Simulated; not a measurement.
**MoPd: band structure with PBEsol**

Crystal: MoPd.

```xyz
2
Lattice="2.7939 0.0000 0.0000 -1.3969 2.4196 0.0000 0.0000 0.0000 4.5664" Properties=species:S:1:pos:R:3 pbc="T T T"
Pd    0.0000    1.6131    0.0000
Mo    1.3969    0.8065    2.2832
```

The cell comes from a database or a generator and needn't be the stable form of this composition.

```
Program             : unnamed code
Task                : band structure
Functional          : PBEsol
Potentials or basis : all-electron LAPW, scalar-relativistic
Cutoff              : 258 eV (chosen from the basis error)
Basis error allowed : 0.001 eV/atom
k mesh              : 11 × 11 × 6
Occupations         : fermi-dirac, width 0.05 eV
Spin                : no spin polarisation
```

The pressure is -10.5 GPa and the band gap along the path is none (metal or under the smearing width).

Levels at the corners of the path, in eV from the Fermi level:
```
point  band 25  band 26  band 27  band 28  band 29  band 30  band 31  band 32  band 33  band 34
    Γ    -3.18    -2.46    -2.20    -2.20    -0.58    -0.58     0.68     2.23     2.23     8.65
    M    -3.08    -2.25    -2.00    -1.10    -0.71     2.11     2.97     4.10     6.22     9.59
    K    -3.62    -3.60    -1.74    -0.69     0.31     0.97     1.20     6.14     6.36     6.83
    Γ    -3.18    -2.46    -2.20    -2.20    -0.58    -0.58     0.68     2.23     2.23     8.65
    A    -3.28    -3.28    -2.41    -2.41    -1.85    -0.06    -0.06     2.18     2.18    12.76
    L    -3.68    -2.50    -0.73    -0.68     0.86     1.30     2.28     3.53     4.10     8.33
    H    -3.84    -3.38    -1.43    -1.08    -0.56     0.23     2.08     6.21     8.78     8.81
    A    -3.28    -3.28    -2.41    -2.41    -1.85    -0.06    -0.06     2.18     2.18    12.76
```

It took 63 s on 1 thread of Arm Neoverse V1, on a shared host, peak memory 0.38 GiB.
